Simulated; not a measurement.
**SiNi: response to strain**

Aim: deform SiNi (equal xx and yy strain of +2 %) and compute stress, forces and field gradients with LAPW, PAW and all-electron datasets made for the crystal.

Method: DFT LDA, scalar-relativistic.

### 1 The starting structure

It takes space group Pmmn (No. 59, orthorhombic). Conventional cell: a = 3.027 Å, b = 3.273 Å, c = 4.698 Å, α = 90.00°, β = 90.00°, γ = 90.00°. Si (site symmetry mm2) has 6 Ni at 2.34 to 2.40 Å and 4 Si at 2.68 Å as nearest neighbours. Ni (site symmetry mm2) has 6 Si at 2.34 to 2.40 Å and 4 Ni at 2.67 Å as nearest neighbours.

Coordinates:

```cif
data_structure
_symmetry_space_group_name_H-M 'Pmmn:1'
_symmetry_Int_Tables_number 59
_cell_length_a 3.0266
_cell_length_b 3.2735
_cell_length_c 4.6978
_cell_angle_alpha 90.000
_cell_angle_beta 90.000
_cell_angle_gamma 90.000
_cell_volume 46.54
loop_
_atom_site_label
_atom_site_type_symbol
_atom_site_symmetry_multiplicity
_atom_site_Wyckoff_symbol
_atom_site_fract_x
_atom_site_fract_y
_atom_site_fract_z
_atom_site_occupancy
Si1 Si 2 a 0.50000 0.50000 0.84230 1
Ni1 Ni 2 a 0.50000 0.50000 0.34422 1
```

The file gives the conventional cell by its symmetry; the runs use the cell typed in the input.

Atoms are numbered in the order of the input: Si1, Si2, Ni3, Ni4.

### 2 After the deformation

Space group Pmmn before, Pmmn after.

### 3 All-electron LAPW

input.yaml reads:

```yaml
crystal:
  lattice:
    - [3.0871524, 0.0, 0.0]
    - [0.0, 3.33897, 0.0]
    - [0.0, 0.0, 4.69776]
  atoms:
    - { symbol: Si, position: [0.5, 0.5, 0.8423] }
    - { symbol: Si, position: [0.0, 0.0, 0.1577] }
    - { symbol: Ni, position: [0.5, 0.5, 0.34422], spin: 1.5 }
    - { symbol: Ni, position: [0.0, 0.0, 0.65578], spin: 1.5 }
magnetization:
  spin_polarized: true
kpoints:
  mp_grid: { grid: [11, 10, 7] }
  band_path:
    path:
      - [0.0, 0.0, 0.0]
      - [0.5, 0.0, 0.0]
      - [0.5, 0.5, 0.0]
      - [0.0, 0.5, 0.0]
      - [0.0, 0.0, 0.0]
      - [0.0, 0.0, 0.5]
      - [0.5, 0.0, 0.5]
      - [0.5, 0.5, 0.5]
      - [0.0, 0.5, 0.5]
    npoints: 5
scf:
  occupations: { method: fermi_dirac, width: 0.05 }
hamiltonian:
  xc: lda
  pseudopotentials: { kind: all_electron, lapw: { basis_error: 0.001 } }
output:
  forces: true
  stress: true
  eigenvalues: true
```

Launch:

```bash
$ dft run input.yaml --threads 1 --pin off --max-ram 6144MiB --backend cpu --events-out ev --progress --plain --runs-dir out
```

What it wrote, shortened:

```text
LAPW: plane waves up to 8.787 Å⁻¹, error target 1.0e-3 eV per atom; small_component_spin mean_spin; Si in spheres of 1.066 Å, 12 of its electrons in bands, Dirac shells []; Ni in spheres of 1.273 Å, 18 of its electrons in bands, Dirac shells []
[...]
Pseudopotentials: kind: all_electron
Pseudopotential: Si, LAPW, valence charge 12, Koelling and Harmon's equation, gaussian nucleus
Pseudopotential: Ni, LAPW, valence charge 18, Koelling and Harmon's equation, gaussian nucleus
Functional definition: SPW92
[...]
Crystal: 4 atoms, lattice volume = 48.424 Å³
Basis set: ecut = 294.1855445766026 eV, 573 PW (Γ), exchange–correlation at level 2
Bands: 38, of which v1, the nominal top of the filled ones, is band 30 counted from 1 (29 counted from 0)
Symmetry: 8 space group operations
Space group: Pmmn (ITA 59), of the structure as read, at distance tolerance 3.6e-5 Å
Magnetic group: BNS 59.405 (UNI 503), of the structure as read, at distance tolerance 3.6e-5 Å
k-points: 144 of 770
[...]
Starting moments: Σ|m| = 3 μB on 2 of 4 sites
[...]
SCF iter   1: F=—  HF=-98366.303456 eV  |F-HF|=—  |Δ(HF+E_count)|=         —  Δρ=5.93e-2 (↑3.73e-2 ↓5.93e-2)  dr2=1.36e0  dr2_m=9.04e-1  M=0.201 μB ∫|m|=0.355 μB  β_m=0.30  ethr=2.28e-3  ⟨swp⟩=2.0  Hψ=72149  notcnv=0
[...]
spin=Collinear: Kerker preconditioning applied to the charge; magnetization (m = ρ↑ − ρ↓) channel mixes plain (no charge-response kernel on spin).
[...]
the basis was enlarged: its passes take 828.8 KiB over the memory plan, 2 of 2 planned eigensolver slots
[...]
SCF iter  12: F=-98365.598990 eV  HF=-98365.598990 eV  |F-HF|=2.91e-11  |Δ(HF+E_count)|=  3.20e-10  Δρ=2.08e-7 (↑2.08e-7 ↓1.94e-7)  dr2=8.62e-11  dr2_m=1.81e-13  M=-0.000 μB ∫|m|=0.000 μB  ethr=2.73e-12 (applied; sched 2.31e-12)  ⟨swp⟩=2.0  Hψ=29468  notcnv=0
[...]
WARN: the starting moments were not kept: the SCF closed with an absolute magnetisation of 8.7e-7 μB, where they sum to 3 μB in size (2 sites). That is at most 0.1 of that sum. Measured as dr2_m measures the in/out step, that magnetisation stands 2.0e-14 eV from none, at or under the [...]
NSCF: frozen V_eff on 41 k-points
SCF converged after 12 iterations
Magnetization: -0.0000 μB (30.0000 up, 30.0000 down)
Absolute magnetization: 0.0000 μB (∫|ρ↑−ρ↓|)
Spin contamination: 0.0000 ħ² per cell (⟨S²⟩ above its minimum at these occupations)
Per-site moments (μB) at R_I (Å): [(-6.510959948968775e-8, 1.066491215600718), (-6.510959948968775e-8, 1.066491215600718), (1.293108589095482e-7, 1.2733690503326467), (1.293108589095482e-7, 1.2733690503326467)]
Free energy (F): -98365.598990 eV
[...]
E sigma→0 (E₀):  -98365.592966 eV
Entropy (-TS):   -0.012048 eV (-3.012 meV/atom)
Fermi energy:    15.680854 eV
[...]
--- Forces (eV/Å), atoms counted from 1 ---
  atom   1  Si     0.00000000     0.00000000    -0.22069419
  atom   2  Si     0.00000000     0.00000000     0.22069419
  atom   3  Ni     0.00000000     0.00000000    -0.18443178
  atom   4  Ni     0.00000000     0.00000000     0.18443178
[...]
--- Stress (GPa, compression-positive) ---
      -14.282538       0.000000       0.000000
        0.000000     -15.797376       0.000000
        0.000000       0.000000     -15.392763
  P = ⅓ Tr σ = -15.1576 GPa (-151.576 kbar)
--- Band table (eV; the first three rows and the last of 288) ---
[...]
```

It took 2.1 min on 1 thread of Intel Xeon 6975P-C (Granite Rapids), shared host; peak memory 1.3 GiB.

This run gives: pressure -15.16 GPa; no gap; largest force 0.221 eV/Å; the start moments died away.

### 4 PAW on the default files

input.yaml reads:

```yaml
crystal:
  lattice:
    - [3.0871524, 0.0, 0.0]
    - [0.0, 3.33897, 0.0]
    - [0.0, 0.0, 4.69776]
  atoms:
    - { symbol: Si, position: [0.5, 0.5, 0.8423] }
    - { symbol: Si, position: [0.0, 0.0, 0.1577] }
    - { symbol: Ni, position: [0.5, 0.5, 0.34422], spin: 1.5 }
    - { symbol: Ni, position: [0.0, 0.0, 0.65578], spin: 1.5 }
magnetization:
  spin_polarized: true
kpoints:
  mp_grid: { grid: [11, 10, 7] }
scf:
  occupations: { method: fermi_dirac, width: 0.05 }
hamiltonian:
  xc: lda
  pseudopotentials: { kind: paw }
output:
  forces: true
  stress: true
  eigenvalues: true
  efg: { contact_densities: true }
```

Launch:

```bash
$ dft run input.yaml --threads 1 --pin off --max-ram 6144MiB --backend cpu --events-out ev --progress --plain --runs-dir out
```

What it wrote:

```text
Engine: dft
Pseudopotentials: kind: paw
Pseudopotential: Si, paw, valence charge 4, recommended cutoff 420 eV (normal)
Pseudopotential: Ni, paw, valence charge 18, recommended cutoff 420 eV (normal)
[... 1 set-up line as earlier in the session ...]
  exchange = slater_x
  correlation = pw_c
Crystal: 4 atoms, lattice volume = 48.424 Å³
Basis set: ecut = 420 eV, 959 PW (Γ)
Bands: 29, of which v1, the nominal top of the filled ones, is band 22 counted from 1 (21 counted from 0)
[... 2 set-up lines as earlier in the session ...]
Magnetic group: BNS 59.405 (UNI 503), of the structure as read, at distance tolerance 3.6e-5 Å
k-points: 144 of 770
Non-local potential: Si, projectors of the file, l = 0: 2, l = 1: 2, l = 2: 2
Non-local potential: Ni, projectors of the file, l = 0: 3, l = 1: 2, l = 2: 3, l = 3: 1
PAW form: soft (Blöchl's): semilocal exchange-correlation on the pseudo side does not see the compensation charge
PAW frozen core: Si, regenerated for the run's functional, and the local potential with it (the file was generated under x = pbe(κ = 0.804, μ = 0.2195149727645171), c = pbe(β = 0.06672455060314922))
PAW frozen core: Ni, regenerated for the run's functional, and the local potential with it (the file was generated under x = pbe(κ = 0.804, μ = 0.2195149727645171), c = pbe(β = 0.06672455060314922))
PAW one-centre angular grid: Si, 110 points (default); XC on 64 Gauss nodes
PAW one-centre angular grid: Ni, 590 points (default); XC on 64 Gauss nodes
Initial density: superposition of atomic densities (chi_scale 0.1, normalization cell)
Starting moments: Σ|m| = 3 μB on 2 of 4 sites
Initial wavefunctions: pseudopotential atomic-orbital guess
Functional: x = slater, c = lda
SCF iter   1: F=—  HF=-12764.086907 eV  |F-HF|=—  |Δ(HF+E_count)|=         —  Δρ=1.65e-1 (↑1.65e-1 ↓1.07e-1)  dr2=1.41e0  dr2_m=7.96e0  M=0.077 μB ∫|m|=0.282 μB  β_m=0.30  ethr=3.10e-3  ⟨swp⟩=5.7  Hψ=33161  notcnv=0
Mixer restart at iter 1: flushing history
preconditioner: auto → Kerker (q_TF=auto, 2.685 Å⁻¹)  [metal: Δε(μ)=0.009 eV  Ē_g=7.966 eV  σ=0.050 eV  W_gap=0.05  n_scr=16 (ndim 8)  ℏωp=28.2 eV  f_vac=0.000  D(μ)=0.91/eV (n_scr^D=2)]
spin=Collinear: Kerker preconditioning applied to the charge; magnetization (m = ρ↑ − ρ↓) channel mixes plain (no charge-response kernel on spin).
SCF iter   2: F=—  HF=-12763.473168 eV  |F-HF|=—  |Δ(HF+E_count)|=   6.14e-1  Δρ=1.13e-1 (↑7.92e-2 ↓1.13e-1)  dr2=9.10e-1  dr2_m=4.00e0  M=0.100 μB ∫|m|=0.227 μB  β_m=0.55  ethr=3.10e-3  ⟨swp⟩=2.5  Hψ=15170  notcnv=0  defer=403
SCF iter   3: F=—  HF=-12765.914574 eV  |F-HF|=—  |Δ(HF+E_count)|=    2.44e0  Δρ=5.57e-2 (↑5.57e-2 ↓2.89e-2)  dr2=3.15e-1  dr2_m=7.28e-1  M=0.046 μB ∫|m|=0.115 μB  β_m=0.67  ethr=2.07e-3  ⟨swp⟩=3.0  Hψ=17259  notcnv=0  defer=402
SCF iter   4: F=—  HF=-12766.163413 eV  |F-HF|=—  |Δ(HF+E_count)|=   2.49e-1  Δρ=2.38e-2 (↑1.85e-2 ↓2.38e-2)  dr2=8.59e-1  dr2_m=3.39e-3  M=0.002 μB ∫|m|=0.020 μB  β_m=0.69  ethr=7.16e-4  ⟨swp⟩=2.6  Hψ=17744  notcnv=0  defer=408
SCF iter   5: F=—  HF=-12766.034015 eV  |F-HF|=—  |Δ(HF+E_count)|=   1.29e-1  Δρ=5.61e-3 (↑3.48e-3 ↓5.61e-3)  dr2=1.88e-2  dr2_m=7.19e-4  M=-0.003 μB ∫|m|=0.003 μB  β_m=0.84  ethr=7.16e-4  ⟨swp⟩=3.0  Hψ=14226  notcnv=0  defer=408
SCF iter   6: F=—  HF=-12766.044200 eV  |F-HF|=—  |Δ(HF+E_count)|=   1.02e-2  Δρ=1.34e-3 (↑1.34e-3 ↓5.82e-4)  dr2=1.54e-3  dr2_m=1.36e-4  M=0.001 μB ∫|m|=0.002 μB  β_m=0.92  ethr=4.27e-5  ⟨swp⟩=2.1  Hψ=14969  notcnv=0  defer=409
SCF iter   7: F=—  HF=-12766.044498 eV  |F-HF|=—  |Δ(HF+E_count)|=   2.98e-4  Δρ=5.91e-4 (↑5.91e-4 ↓3.93e-4)  dr2=3.05e-4  dr2_m=4.99e-6  M=0.000 μB ∫|m|=0.001 μB  β_m=0.96  ethr=3.50e-6  ⟨swp⟩=2.5  Hψ=12413  notcnv=0  defer=409
SCF iter   8: F=—  HF=-12766.044544 eV  |F-HF|=—  |Δ(HF+E_count)|=   4.60e-5  Δρ=8.85e-5 (↑8.85e-5 ↓7.05e-5)  dr2=9.60e-6  dr2_m=4.63e-8  M=0.000 μB ∫|m|=0.000 μB  β_m=0.98  ethr=6.94e-7  ⟨swp⟩=2.0  Hψ=11281  notcnv=0  defer=409
SCF iter   9: F=—  HF=-12766.044543 eV  |F-HF|=—  |Δ(HF+E_count)|=   7.60e-7  Δρ=2.93e-5 (↑2.63e-5 ↓2.93e-5)  dr2=1.29e-6  dr2_m=1.14e-9  M=-0.000 μB ∫|m|=0.000 μB  β_m=0.96  ethr=2.18e-8  ⟨swp⟩=2.0  Hψ=12009  notcnv=0  defer=409
SCF iter  10: F=—  HF=-12766.044543 eV  |F-HF|=—  |Δ(HF+E_count)|=   1.32e-7  Δρ=1.90e-5 (↑1.89e-5 ↓1.90e-5)  dr2=5.75e-7  dr2_m=1.27e-11  M=-0.000 μB ∫|m|=0.000 μB  β_m=0.98  ethr=2.93e-9  ⟨swp⟩=1.1  Hψ=8441  notcnv=0  defer=409
SCF iter  11: F=—  HF=-12766.044543 eV  |F-HF|=—  |Δ(HF+E_count)|=   3.09e-8  Δρ=6.49e-6 (↑6.49e-6 ↓6.13e-6)  dr2=5.71e-8  dr2_m=1.56e-11  M=-0.000 μB ∫|m|=0.000 μB  β_m=0.82  ethr=1.31e-9  ⟨swp⟩=1.3  Hψ=9297  notcnv=0  defer=409
SCF iter  12: F=-12766.044543 eV  HF=-12766.044543 eV  |F-HF|=1.38e-8  |Δ(HF+E_count)|=   5.91e-9  Δρ=3.07e-6 (↑2.99e-6 ↓3.07e-6)  dr2=1.48e-8  dr2_m=1.18e-12  M=0.000 μB ∫|m|=0.000 μB  ethr=1.30e-10  ⟨swp⟩=7.3  Hψ=35318  notcnv=0
SCF 1 converged in 12 iterations: F = -12766.044543 eV  dr2 = 1.48e-8
WARN: the starting moments were not kept: the SCF closed with an absolute magnetisation of 1.2e-6 μB, where they sum to 3 μB in size (2 sites). That is at most 0.1 of that sum. Measured as dr2_m measures the in/out step, that magnetisation stands 5.5e-13 eV from none, at or under the dr2_threshold of 1.0e-7 eV: it is no larger than a step whose dr2_m would equal this threshold. The system may hold no moment; this SCF shows only that its start led to no more than that. To try another start: raise the starting moments (crystal.atoms[].spin, magnetization.per_species, magnetization.initial_magnetization, or on a non-collinear deck that types none of these the spinor_matrix: blocks that start its atoms; where the total moment is fixed, keep their sum and leave initial_magnetization as it is; typed ones take the place of any that the run laid by itself, positive ones on a crystal's lanthanoids without a Hubbard term where scf.initial_density.shell_occupations: [] is typed) or, if the notice of its spin-set hold's release reads "site moments contracting" or "site moments show no strong build", lengthen the hold (scf.mixing.spin_hold: { on: { confirm: 4 } }). Each may lead to a state that holds a moment. A second SCF, from the converged charge density, with the starting moments and any scf.initial_density.shell_occupations laid on it anew, would have followed, and was not run: the deck does not ask for one (magnetization.retry_lost_moments is false, the default). To let it run, set magnetization.retry_lost_moments: true and run the deck again, where that key's refused combinations let it; where memory then withholds it, that run's warning says so.
SCF converged after 12 iterations
Magnetization: 0.0000 μB (22.0000 up, 22.0000 down)
Absolute magnetization: 0.0000 μB (∫|ρ↑−ρ↓|, with the PAW one-centre terms)
Spin contamination: 0.0000 ħ² per cell (⟨S²⟩ above its minimum at these occupations)
Per-site moments (μB) at R_I (Å): [(1.118966036456105e-7, 0.9651923740799999), (1.1189660340018604e-7, 0.96519237408), (-2.3463677700316975e-7, 0.9651923740799999), (-2.3463677682728688e-7, 0.96519237408)]
Free energy (F): -12766.044543 eV
Harris-Foulkes:  -12766.044543 eV  (|F-HF|=1.38e-8)
Internal energy: -12766.032471 eV  (E = F + TS)
E sigma→0 (E₀):  -12766.038507 eV
Entropy (-TS):   -0.012072 eV (-3.018 meV/atom)
Fermi energy:    14.592807 eV
--- Per-component energies (eV) ---
  E_band       = -646.327188
  E_kinetic    = 655.533119
  E_local      = -9055.393002  (includes V_loc(G=0)·N_el)
  E_nonlocal   = 1330.308207
  E_hartree    = 3901.929203
  E_xc         = -282.271099
  E_vxc        = -317.912028  (∫ρ·V_xc dr)
  E_paw        = -4101.190755  (= ΣΔE_a)
  E_vpaw       = -1062.737935  (= ΣTr[D̂ρ^β])
  E_aug_tail   = 0.000905  (compensation charges beyond the density's cutoff)
  E_ewald      = -5215.985951
  E_core_change = 1.036902  (= ΣΔE_core)
  E_smearing   = -0.012072  (= −TS)
  E_closure    = 0.000000  (closes the sum)
  Σ components = -12766.044543   (vs F -12766.044543, Δ=0.00e0)
--- Forces (eV/Å), atoms counted from 1 ---
  atom   1  Si     0.00000000     0.00000000    -0.21838311
  atom   2  Si     0.00000000     0.00000000     0.21838311
  atom   3  Ni     0.00000000     0.00000000    -0.18552553
  atom   4  Ni     0.00000000     0.00000000     0.18552553
  max |Σ_I F_I| component: 0.00e0 eV/Å
--- Stress (GPa, compression-positive) ---
      -14.269253       0.000000       0.000000
        0.000000     -15.789204       0.000000
        0.000000       0.000000     -15.321370
  P = ⅓ Tr σ = -15.1266 GPa (-151.266 kbar)
--- PAW observables at the nuclei: V_zz in 10²¹ V/m², potentials from the cell's mean, atoms counted from 1 ---
  atom   1  Si V_zz =    -3.879927   η = 0.4078   by run symmetry: allowed
            electrostatic potential = -1365.776272 V   contact ρ = 12693.174888 e/Å³   contact ρ_s (e/Å³): all electrons +0.000000, valence +0.000001
  atom   2  Si V_zz =    -3.879927   η = 0.4078   by run symmetry: allowed
            electrostatic potential = -1365.776272 V   contact ρ = 12693.174888 e/Å³   contact ρ_s (e/Å³): all electrons +0.000000, valence +0.000001
  atom   3  Ni V_zz =    -0.598350   η = 0.7161   by run symmetry: allowed
            electrostatic potential = -3572.617174 V   contact ρ = 129694.842754 e/Å³   contact ρ_s (e/Å³): all electrons -0.000000, valence -0.000001
  atom   4  Ni V_zz =    -0.598350   η = 0.7161   by run symmetry: allowed
            electrostatic potential = -3572.617174 V   contact ρ = 129694.842754 e/Å³   contact ρ_s (e/Å³): all electrons -0.000000, valence -0.000001
--- Band table (eV; the first three rows and the last of 288) ---
  k-point 0 ↑: bands = ["-88.3890", "-88.3815", "-49.3531", "-49.3313", "-49.2071", "-49.1758", "-49.1390", "-49.1134", "1.2236", "6.8585", "8.5459", "10.7523", "11.2423", "11.7617", "11.8777", "12.0924", "12.1468", "12.2446", "12.3906", "12.7341", "12.7487", "13.4843", "15.2034", "17.2407", "19.6484", "19.7702", "21.0748", "21.9170", "22.6791"]
  k-point 1 ↑: bands = ["-88.3890", "-88.3815", "-49.3531", "-49.3315", "-49.2070", "-49.1758", "-49.1390", "-49.1135", "1.3352", "6.2370", "8.8862", "10.7918", "11.1965", "11.7574", "11.8858", "12.0357", "12.0998", "12.2087", "12.3168", "12.7399", "13.2585", "13.8103", "15.4430", "17.1453", "19.1401", "19.6217", "20.5706", "21.3361", "23.3539"]
  k-point 2 ↑: bands = ["-88.3889", "-88.3815", "-49.3530", "-49.3317", "-49.2070", "-49.1758", "-49.1390", "-49.1135", "1.6385", "5.2135", "9.2861", "10.8849", "11.0898", "11.7464", "11.8941", "11.9047", "12.0463", "12.0956", "12.1757", "12.7194", "14.5608", "14.7130", "16.0621", "16.9348", "17.9679", "19.5426", "19.5653", "20.3398", "23.7724"]
  k-point 143 ↓: bands = ["-88.3846", "-88.3846", "-49.3415", "-49.3415", "-49.1991", "-49.1991", "-49.1302", "-49.1302", "7.2139", "7.2139", "8.4191", "8.4191", "9.9903", "9.9903", "11.1624", "11.1624", "12.0608", "12.0608", "12.6924", "12.6924", "13.1088", "13.1088", "14.4154", "14.4154", "15.5155", "15.5155", "22.3903", "22.3903", "23.3489"]
```

Wall time 18 s (1 thread of Intel Xeon 6975P-C (Granite Rapids), shared host); peak memory 0.65 GiB.

This run gives: pressure -15.13 GPa; no gap; largest force 0.218 eV/Å; the start moments died away; Vzz Si1 -3.88 (η = 0.41), Ni3 -0.60 (η = 0.72) (10²¹ V/m²).

[end of part 1 of 2]
